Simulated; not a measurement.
# H₄NO₃Ta: single points with varied inputs

How do the results and run time of H₄NO₃Ta respond when the settings are drawn wide?

Program: an electronic-structure code, Gaussian basis. Level of theory: the settings change from run to run. These are calculated values, not measurements.

1 further run of the same task is left out (for a known fault of the program). Runs told in other sessions of the task aren't counted.

**1. The geometry**

The geometry comes from an earlier relaxation with PBE0-D4 in a triple-zeta def2 set; it is a stationary point, not always the lowest conformer. Ta takes a core potential in def2 sets; no spin-orbit term is included.

SMILES `[NH2][Ta](=[O])([OH])[OH]`, 9 atoms, charge 0, spin multiplicity 1.

Atoms are counted from 1 here; the program's logs count them from 0.

Bond lengths: N1–Ta2 1.979 Å, N1–H6 1.009 Å, N1–H7 1.009 Å, Ta2–O3 1.721 Å, Ta2–O4 1.918 Å, Ta2–O5 1.914 Å, O4–H8 0.956 Å, O5–H9 0.957 Å. Angles: Ta2–N1–H6 125.6°, Ta2–N1–H7 124.1°, H6–N1–H7 110.2°, N1–Ta2–O3 105.6°, N1–Ta2–O4 112.6°, N1–Ta2–O5 109.1°, O3–Ta2–O4 108.0°, O3–Ta2–O5 111.7°, O4–Ta2–O5 109.8°, Ta2–O4–H8 133.2°, Ta2–O5–H9 130.0°.

**2. PBEsol/x2c-TZVPPall**

This run has D3(BJ) with three-body dispersion.

Contents of in.yaml:

```yaml
crystal:
  periodic: [false, false, false]
  atoms:
    - {symbol: N, position_ang: [0.901994, -0.427621, -1.273765]}
    - {symbol: Ta, position_ang: [0.038049, -0.042488, 0.464986]}
    - {symbol: O, position_ang: [1.209385, -0.437408, 1.663028]}
    - {symbol: O, position_ang: [-1.513193, -1.126976, 0.774541]}
    - {symbol: O, position_ang: [-0.442582, 1.808814, 0.528457]}
    - {symbol: H, position_ang: [0.523022, -0.200683, -2.181490]}
    - {symbol: H, position_ang: [1.812920, -0.849568, -1.371668]}
    - {symbol: H, position_ang: [-2.315892, -1.277794, 0.278300]}
    - {symbol: H, position_ang: [-0.125203, 2.507324, 1.100412]}
basis:
  gaussian: {orbitals: x2c-TZVPPall}
hamiltonian: {xc: {name: PBEsol}, dispersion: d3bjatm}
```

On the command line:

```
$ dft run in.yaml --threads 4 --pin off --events-out ev --progress --plain --max-ram 10444MiB
```

The program printed:

```text
Functional definition: PBEsol
  name "PBEsol"
  cite "Perdew et al., Phys. Rev. Lett. 100, 136406 (2008) doi:10.1103/PhysRevLett.100.136406"
  cite "Perdew, Burke & Ernzerhof, Phys. Rev. Lett. 77, 3865 (1996) doi:10.1103/PhysRevLett.77.3865"
  parent pbesol
  exchange = pbesol_x
  correlation = pbesol_c
1666 factors; their error is unknown
mean field evaluation 1: about -432205.7044 eV, gradient 1.4e2 eV
mean field evaluation 2: about -431933.6862 eV, gradient 3.9e2 eV
mean field evaluation 4: about -432228.8351 eV, gradient 6.2e1 eV
mean field evaluation 8: about -432235.0856 eV, gradient 3.5e0 eV
mean field evaluation 16: about -432235.1014 eV, gradient 3.2e-3 eV
mean field -432235.10142723 eV, -15884.3469979762 hartree, gradient 7.5e-5 eV, S^2 0.000000; 0 other end points of the search recorded, 0 dependent functions left out
reference -432235.10149354 eV, -15884.3470004131 hartree; 54, 54 occupied and 223, 223 virtual orbitals, 1666 factors
Total energy: -432235.17228023 eV, -15884.3496017759 hartree
Relativity: scalar
```

Run time: 2.1 s. Hardware: 4 threads of Intel Xeon 6975P-C, shared host; peak memory 0.54 GiB.

**3. RPBE/def2-TZVPP**

Options: density fitting with def2-universal-jkfit, a grid of angular degree 11, D4 dispersion.

Edit in.yaml of step 2 so:

```diff
@@ -13,3 +13,3 @@
 basis:
-  gaussian: {orbitals: x2c-TZVPPall}
-hamiltonian: {xc: {name: PBEsol}, dispersion: d3bjatm}
+  gaussian: {orbitals: def2-TZVPP, fitting: {mean_field: def2-universal-jkfit}, final_grid: {core_spheres: 5, valence_spheres: 4, degree: 11}}
+hamiltonian: {xc: {name: RPBE}, dispersion: d4}
```

Launched as before.

The program printed:

```text
Functional definition: RPBE
  name "RPBE"
  cite "Hammer, Hansen & Nørskov, Phys. Rev. B 59, 7413 (1999) doi:10.1103/PhysRevB.59.7413"
  cite "Perdew, Burke & Ernzerhof, Phys. Rev. Lett. 77, 3865 (1996) doi:10.1103/PhysRevLett.77.3865"
  parameter kappa = 0.804
  parameter beta = 0.06672455060314922
  exchange = rpbe_x(kappa = kappa, mu = beta*pi^2/3)
  correlation = pbe_c(beta = beta)
607 factors; integrals over basis functions are off by at most 8.8e-1 eV
mean field evaluation 1: about -9230.2210 eV, gradient 1.3e2 eV
mean field evaluation 2: about -8983.1159 eV, gradient 3.5e2 eV
mean field evaluation 4: about -9252.0405 eV, gradient 6.6e1 eV
mean field evaluation 8: about -9259.3427 eV, gradient 2.5e0 eV
mean field evaluation 16: about -9259.3218 eV, gradient 1.0e-3 eV
mean field -9259.32175533 eV, -340.2737983146 hartree, gradient 2.3e-5 eV, S^2 0.000000; 0 other end points of the search recorded, 0 dependent functions left out
reference -9259.32179037 eV, -340.2737996024 hartree; 24, 24 occupied and 212, 212 virtual orbitals, 607 factors
Total energy: -9259.87345259 eV, -340.2940728151 hartree
```

Wall time 0.6 s (4 threads of Intel Xeon 6975P-C, shared host); peak memory 0.31 GiB.

**4. r2SCAN/def2-SVPD**

This run has the search for lower states set to light.

Edit in.yaml of step 3 so:

```diff
@@ -13,3 +13,5 @@
 basis:
-  gaussian: {orbitals: def2-TZVPP, fitting: {mean_field: def2-universal-jkfit}, final_grid: {core_spheres: 5, valence_spheres: 4, degree: 11}}
-hamiltonian: {xc: {name: RPBE}, dispersion: d4}
+  gaussian: {orbitals: def2-SVPD}
+hamiltonian: {xc: {name: r2SCAN}}
+scf: {lower_state_search: light}
+output: {forces: true}
```

Launched as before.

The program printed, cut to the lines that bear on the results:

```text
Functional definition: r2SCAN
  name "r2SCAN"
  cite "Furness, Kaplan, Ning, Perdew & Sun, J. Phys. Chem. Lett. 11, 8208 (2020) doi:10.1021/acs.jpclett.0c02405"
  cite "Furness, Kaplan, Ning, Perdew & Sun, J. Phys. Chem. Lett. 11, 9248 (2020) doi:10.1021/acs.jpclett.0c03077"
  parent r2scan
[...]
1302 factors; their error is unknown
[...]
mean field -9245.65081003 eV, -339.7714003414 hartree, gradient 4.7e-5 eV, S^2 0.000000; 0 other end points of the search recorded, 0 dependent functions left out
[...]
reference -9245.65082779 eV, -339.7714009941 hartree; 24, 24 occupied and 132, 132 virtual orbitals, 1302 factors
Total energy: -9245.65082779 eV, -339.7714009941 hartree
Atom 0 at     0.901994    -0.427621    -1.273765 Å, force    -0.014635     0.007467     0.072933 eV/Å
Atom 1 at     0.038049    -0.042488     0.464986 Å, force    -0.323660     0.079343    -0.492116 eV/Å
Atom 2 at     1.209385    -0.437408     1.663028 Å, force     0.605001    -0.211676     0.610722 eV/Å
Atom 3 at    -1.513193    -1.126976     0.774541 Å, force    -0.114619    -0.194688     0.181323 eV/Å
Atom 4 at    -0.442582     1.808814     0.528457 Å, force    -0.143218     0.220463    -0.100608 eV/Å
Atom 5 at     0.523022    -0.200683    -2.181490 Å, force    -0.097243     0.051966    -0.259499 eV/Å
Atom 6 at     1.812920    -0.849568    -1.371668 Å, force     0.269483    -0.124318    -0.053767 eV/Å
Atom 7 at    -2.315892    -1.277794     0.278300 Å, force    -0.245848    -0.073681    -0.108483 eV/Å
Atom 8 at    -0.125203     2.507324     1.100412 Å, force     0.064739     0.245124     0.149494 eV/Å
Dipole moment:    -0.296424     0.239620    -0.679571 e Å
```

Run time: 1.7 s. Hardware: 4 threads of Intel Xeon 6975P-C, shared host.

Largest force 0.885 eV/Å, dipole 3.74 D.

**5. wPBEh/def2-mTZVPP**

Edit in.yaml of step 4 so:

```diff
@@ -13,5 +13,3 @@
 basis:
-  gaussian: {orbitals: def2-SVPD}
-hamiltonian: {xc: {name: r2SCAN}}
-scf: {lower_state_search: light}
-output: {forces: true}
+  gaussian: {orbitals: def2-mTZVPP}
+hamiltonian: {xc: {name: wPBEh}}
```

Same command.

The program printed, cut to the lines that bear on the results:

```text
Functional definition: wPBEh
  name "wPBEh"
  cite "Heyd, Scuseria & Ernzerhof, J. Chem. Phys. 118, 8207 (2003) doi:10.1063/1.1564060"
  cite "Krukau, Vydrov, Izmaylov & Scuseria, J. Chem. Phys. 125, 224106 (2006) doi:10.1063/1.2404663"
  cite "Heyd & Scuseria, J. Chem. Phys. 120, 7274 (2004) doi:10.1063/1.1668634"
  cite "Ernzerhof & Perdew, J. Chem. Phys. 109, 3313 (1998) doi:10.1063/1.476928"
  cite "Perdew, Burke & Ernzerhof, Phys. Rev. Lett. 77, 3865 (1996) doi:10.1103/PhysRevLett.77.3865"
  parent pbe
[...]
1250 factors; their error is unknown
116 factors; integrals over basis functions are off by at most 2.5e-7 eV
[...]
mean field -9248.69119673 eV, -339.8831324917 hartree, gradient 3.3e-5 eV, S^2 0.000000; 0 other end points of the search recorded, 0 dependent functions left out
reference -9248.69123201 eV, -339.8831337882 hartree; 24, 24 occupied and 128, 128 virtual orbitals, 1250 factors
Total energy: -9248.69123201 eV, -339.8831337882 hartree
```

It took 1 s on 4 threads of Intel Xeon 6975P-C, shared host; peak memory 0.3 GiB.

**6. wB97M-V/def2-SVPD**

Options: multiplicity 3, high accuracy.

Edit in.yaml of step 5 so:

```diff
@@ -13,3 +13,5 @@
 basis:
-  gaussian: {orbitals: def2-mTZVPP}
-hamiltonian: {xc: {name: wPBEh}}
+  gaussian: {orbitals: def2-SVPD}
+magnetization: {spin_polarized: true, initial_magnetization: 2}
+hamiltonian: {xc: {name: wB97M-V}}
+accuracy: high
```

Same command.

The program printed, cut to the lines that bear on the results:

```text
Functional definition: wB97M-V
  name "wB97M-V"
  cite "Mardirossian & Head-Gordon, J. Chem. Phys. 144, 214110 (2016) doi:10.1063/1.4952647"
  cite "Becke, J. Chem. Phys. 107, 8554 (1997) doi:10.1063/1.475007"
  cite "Vydrov & Van Voorhis, J. Chem. Phys. 133, 244103 (2010) doi:10.1063/1.3521275"
  # Of w^i u^j: cxij and so on, Table III.
[...]
  gx(w, u) = 1 - cx + cx01*u + cx10*w
  gss(w, u) = css00 + css04*u^4 + css10*w + css20*w^2 + css43*w^4*u^3
  gos(w, u) = cos00 + cos10*w + (cos20 + cos21*u)*w^2 + (cos60 + cos61*u)*w^6
[...]
      + integral(e_c_pw_mod_opposite_spin*gos(b97_w_opposite, b97_u_opposite)) + vv10(b, c)
3157 factors; integrals over basis functions are off by at most 3.2e-9 eV
596 factors; integrals over basis functions are off by at most 1.9e-9 eV
[...]
mean field -9237.59930235 eV, -339.4755128918 hartree, gradient 2.6e-8 eV, S^2 2.005433; 6 other end points of the search recorded, 0 dependent functions left out
reference -9237.59930809 eV, -339.4755131028 hartree; 25, 23 occupied and 131, 133 virtual orbitals, 3157 factors
Total energy: -9237.59930809 eV, -339.4755131028 hartree
```

Run time: 75 s. Hardware: 4 threads of Intel Xeon 6975P-C, shared host; peak memory 2.2 GiB.

⟨S²⟩ 2.005.

**7. wB97M-V/def2-TZVPP**

Options: the search for lower states set to light.

Edit in.yaml of step 6 so:

```diff
@@ -13,5 +13,5 @@
 basis:
-  gaussian: {orbitals: def2-SVPD}
-magnetization: {spin_polarized: true, initial_magnetization: 2}
+  gaussian: {orbitals: def2-TZVPP}
 hamiltonian: {xc: {name: wB97M-V}}
-accuracy: high
+scf: {lower_state_search: light}
+output: {forces: true}
```

The command is unchanged.

The program printed, cut to the lines that bear on the results:

```text
Functional definition: wB97M-V
  name "wB97M-V"
  cite "Mardirossian & Head-Gordon, J. Chem. Phys. 144, 214110 (2016) doi:10.1063/1.4952647"
  cite "Becke, J. Chem. Phys. 107, 8554 (1997) doi:10.1063/1.475007"
  cite "Vydrov & Van Voorhis, J. Chem. Phys. 133, 244103 (2010) doi:10.1063/1.3521275"
  # Of w^i u^j: cxij and so on, Table III.
[...]
  gx(w, u) = 1 - cx + cx01*u + cx10*w
  gss(w, u) = css00 + css04*u^4 + css10*w + css20*w^2 + css43*w^4*u^3
  gos(w, u) = cos00 + cos10*w + (cos20 + cos21*u)*w^2 + (cos60 + cos61*u)*w^6
[...]
      + integral(e_c_pw_mod_opposite_spin*gos(b97_w_opposite, b97_u_opposite)) + vv10(b, c)
1190 factors; their error is unknown
275 factors; integrals over basis functions are off by at most 6.1e-6 eV
[...]
Total energy: -9253.08898415 eV, -340.0447481984 hartree
Atom 0 at     0.901994    -0.427621    -1.273765 Å, force     0.015723    -0.007086    -0.090759 eV/Å
Atom 1 at     0.038049    -0.042488     0.464986 Å, force     0.245059    -0.068622     0.237331 eV/Å
Atom 2 at     1.209385    -0.437408     1.663028 Å, force    -0.139837     0.045945    -0.130036 eV/Å
Atom 3 at    -1.513193    -1.126976     0.774541 Å, force    -0.115537    -0.035781    -0.042252 eV/Å
Atom 4 at    -0.442582     1.808814     0.528457 Å, force    -0.001411     0.088733     0.040630 eV/Å
Atom 5 at     0.523022    -0.200683    -2.181490 Å, force     0.033443    -0.017795     0.007235 eV/Å
Atom 6 at     1.812920    -0.849568    -1.371668 Å, force    -0.026171     0.010712    -0.020205 eV/Å
Atom 7 at    -2.315892    -1.277794     0.278300 Å, force     0.017814    -0.008200     0.034797 eV/Å
Atom 8 at    -0.125203     2.507324     1.100412 Å, force    -0.029083    -0.007907    -0.036740 eV/Å
Dipole moment:    -0.326955     0.250662    -0.687267 e Å
```

Run time: 4.8 s. Hardware: 4 threads of Intel Xeon 6975P-C, shared host; peak memory 0.81 GiB.

Largest force 0.348 eV/Å, dipole 3.85 D.

**8. PBE0/def2-mTZVPP**

Options: a point charge of 0.50 e beside it.

Edit in.yaml of step 7 so:

```diff
@@ -13,5 +13,3 @@
 basis:
-  gaussian: {orbitals: def2-TZVPP}
-hamiltonian: {xc: {name: wB97M-V}}
-scf: {lower_state_search: light}
-output: {forces: true}
+  gaussian: {orbitals: def2-mTZVPP, point_charges: [{charge: 0.50, position_ang: [4.402, -0.237, -0.332]}]}
+hamiltonian: {xc: {name: PBE0}}
```

The command is unchanged.

The program printed:

```text
Functional definition: PBE0
  name "PBE0"
  cite "Adamo & Barone, J. Chem. Phys. 110, 6158 (1999) doi:10.1063/1.478522"
  cite "Perdew, Burke & Ernzerhof, Phys. Rev. Lett. 77, 3865 (1996) doi:10.1103/PhysRevLett.77.3865"
  parent pbe
  parameter a = 0.25
  parameter kappa = 0.804
  parameter beta = 0.06672455060314922
  exchange = (1 - a)*pbe_x(kappa = kappa, mu = beta*pi^2/3) + a*exact_x
  correlation = pbe_c(beta = beta)
1250 factors; their error is unknown
mean field evaluation 1: about -9227.0064 eV, gradient 1.1e2 eV
mean field evaluation 2: about -9103.4857 eV, gradient 2.7e2 eV
mean field evaluation 4: about -9246.7495 eV, gradient 2.7e1 eV
mean field evaluation 8: about -9247.9624 eV, gradient 3.1e-1 eV
mean field evaluation 16: about -9247.9975 eV, gradient 8.6e-5 eV
mean field -9247.99751914 eV, -339.8576403106 hartree, gradient 8.6e-5 eV, S^2 0.000000; 0 other end points of the search recorded, 0 dependent functions left out
reference -9247.99754569 eV, -339.8576412863 hartree; 24, 24 occupied and 128, 128 virtual orbitals, 1250 factors
Total energy: -9247.99754569 eV, -339.8576412863 hartree
```

Run time: 0.7 s. Hardware: 4 threads of Intel Xeon 6975P-C, shared host; peak memory 0.28 GiB.

**9. HSE06/def2-TZVPP**

Set apart from the defaults: D3(BJ) with three-body dispersion.

Edit in.yaml of step 8 so:

```diff
@@ -13,3 +13,4 @@
 basis:
-  gaussian: {orbitals: def2-mTZVPP, point_charges: [{charge: 0.50, position_ang: [4.402, -0.237, -0.332]}]}
-hamiltonian: {xc: {name: PBE0}}
+  gaussian: {orbitals: def2-TZVPP}
+hamiltonian: {xc: {name: HSE06}, dispersion: d3bjatm}
+output: {forces: true}
```

Same command.

The program printed, cut to the lines that bear on the results:

```text
Functional definition: HSE06
  name "HSE06"
  cite "Heyd, Scuseria & Ernzerhof, J. Chem. Phys. 118, 8207 (2003) doi:10.1063/1.1564060"
  cite "Krukau, Vydrov, Izmaylov & Scuseria, J. Chem. Phys. 125, 224106 (2006) doi:10.1063/1.2404663"
  cite "Heyd & Scuseria, J. Chem. Phys. 120, 7274 (2004) doi:10.1063/1.1668634"
  cite "Ernzerhof & Perdew, J. Chem. Phys. 109, 3313 (1998) doi:10.1063/1.476928"
  cite "Perdew, Burke & Ernzerhof, Phys. Rev. Lett. 77, 3865 (1996) doi:10.1103/PhysRevLett.77.3865"
  parent pbe
[...]
  # The whole range is PBE's own exchange, as in plane waves. The composition of these papers is wPBEh.
[...]
1252 factors; their error is unknown
111 factors; integrals over basis functions are off by at most 2.8e-7 eV
[...]
Total energy: -9248.91047774 eV, -339.8911909202 hartree
Atom 0 at     0.901994    -0.427621    -1.273765 Å, force    -0.013187     0.006211     0.022978 eV/Å
Atom 1 at     0.038049    -0.042488     0.464986 Å, force     0.045405    -0.001662     0.072104 eV/Å
Atom 2 at     1.209385    -0.437408     1.663028 Å, force    -0.086746     0.022483    -0.082646 eV/Å
Atom 3 at    -1.513193    -1.126976     0.774541 Å, force    -0.024340     0.004392    -0.030098 eV/Å
Atom 4 at    -0.442582     1.808814     0.528457 Å, force     0.028883     0.012140     0.035513 eV/Å
Atom 5 at     0.523022    -0.200683    -2.181490 Å, force     0.014250    -0.009430     0.009304 eV/Å
Atom 6 at     1.812920    -0.849568    -1.371668 Å, force    -0.014645     0.007927    -0.012013 eV/Å
Atom 7 at    -2.315892    -1.277794     0.278300 Å, force     0.072112     0.023343     0.028808 eV/Å
Atom 8 at    -0.125203     2.507324     1.100412 Å, force    -0.021731    -0.065403    -0.043950 eV/Å
Dipole moment:    -0.313123     0.246123    -0.683225 e Å
```

It took 2.1 s on 4 threads of Intel Xeon 6975P-C, shared host; peak memory 0.66 GiB.

Largest force 0.122 eV/Å, dipole 3.80 D.

**10. The runs in one table**

```
              level  charge  multiplicity               geometry  functions  energy (eV)   time
PBEsol/x2c-TZVPPall       0             1                relaxed        277  -432235.172  2.1 s
    RPBE/def2-TZVPP       0             1                relaxed        236    -9259.873  0.6 s
   r2SCAN/def2-SVPD       0             1                relaxed        156    -9245.651  1.7 s
  wPBEh/def2-mTZVPP       0             1                relaxed        152    -9248.691    1 s
  wB97M-V/def2-SVPD       0             3                relaxed        156    -9237.599   75 s
 wB97M-V/def2-TZVPP       0             1                relaxed        236    -9253.089  4.8 s
   PBE0/def2-mTZVPP       0             1  relaxed, point charge        152    -9247.998  0.7 s
   HSE06/def2-TZVPP       0             1                relaxed        236    -9248.910  2.1 s
```

**11. Summary of results**

```
                                         quantity                    value
                                             runs                        8
                                         quickest   RPBE/def2-TZVPP, 0.6 s
                                          slowest  wB97M-V/def2-SVPD, 75 s
spread of total energies, same state and geometry              422989.5 eV
                  dipole, same state and geometry           3.74 to 3.85 D
```

**Reading.** wB97M-V/def2-SVPD took 124 times as long as RPBE/def2-TZVPP. The jobs differ in tasks and options as well as level. Total energies at one charge and spin differ by 422990 eV between levels, so only differences within one level mean anything. Some of these runs are scalar-relativistic and others not, which shifts the totals of all-electron atoms past neon by several eV an atom and more; core potentials, where a basis has them, take the core out of the total altogether. At the PBE0-D4/def2-TZVP geometry and in the same state, the sound runs without point charges leave forces up to 0.89 eV/Å (r2SCAN/def2-SVPD). At that geometry and state the dipole changes by 3 % between the lowest and highest value.
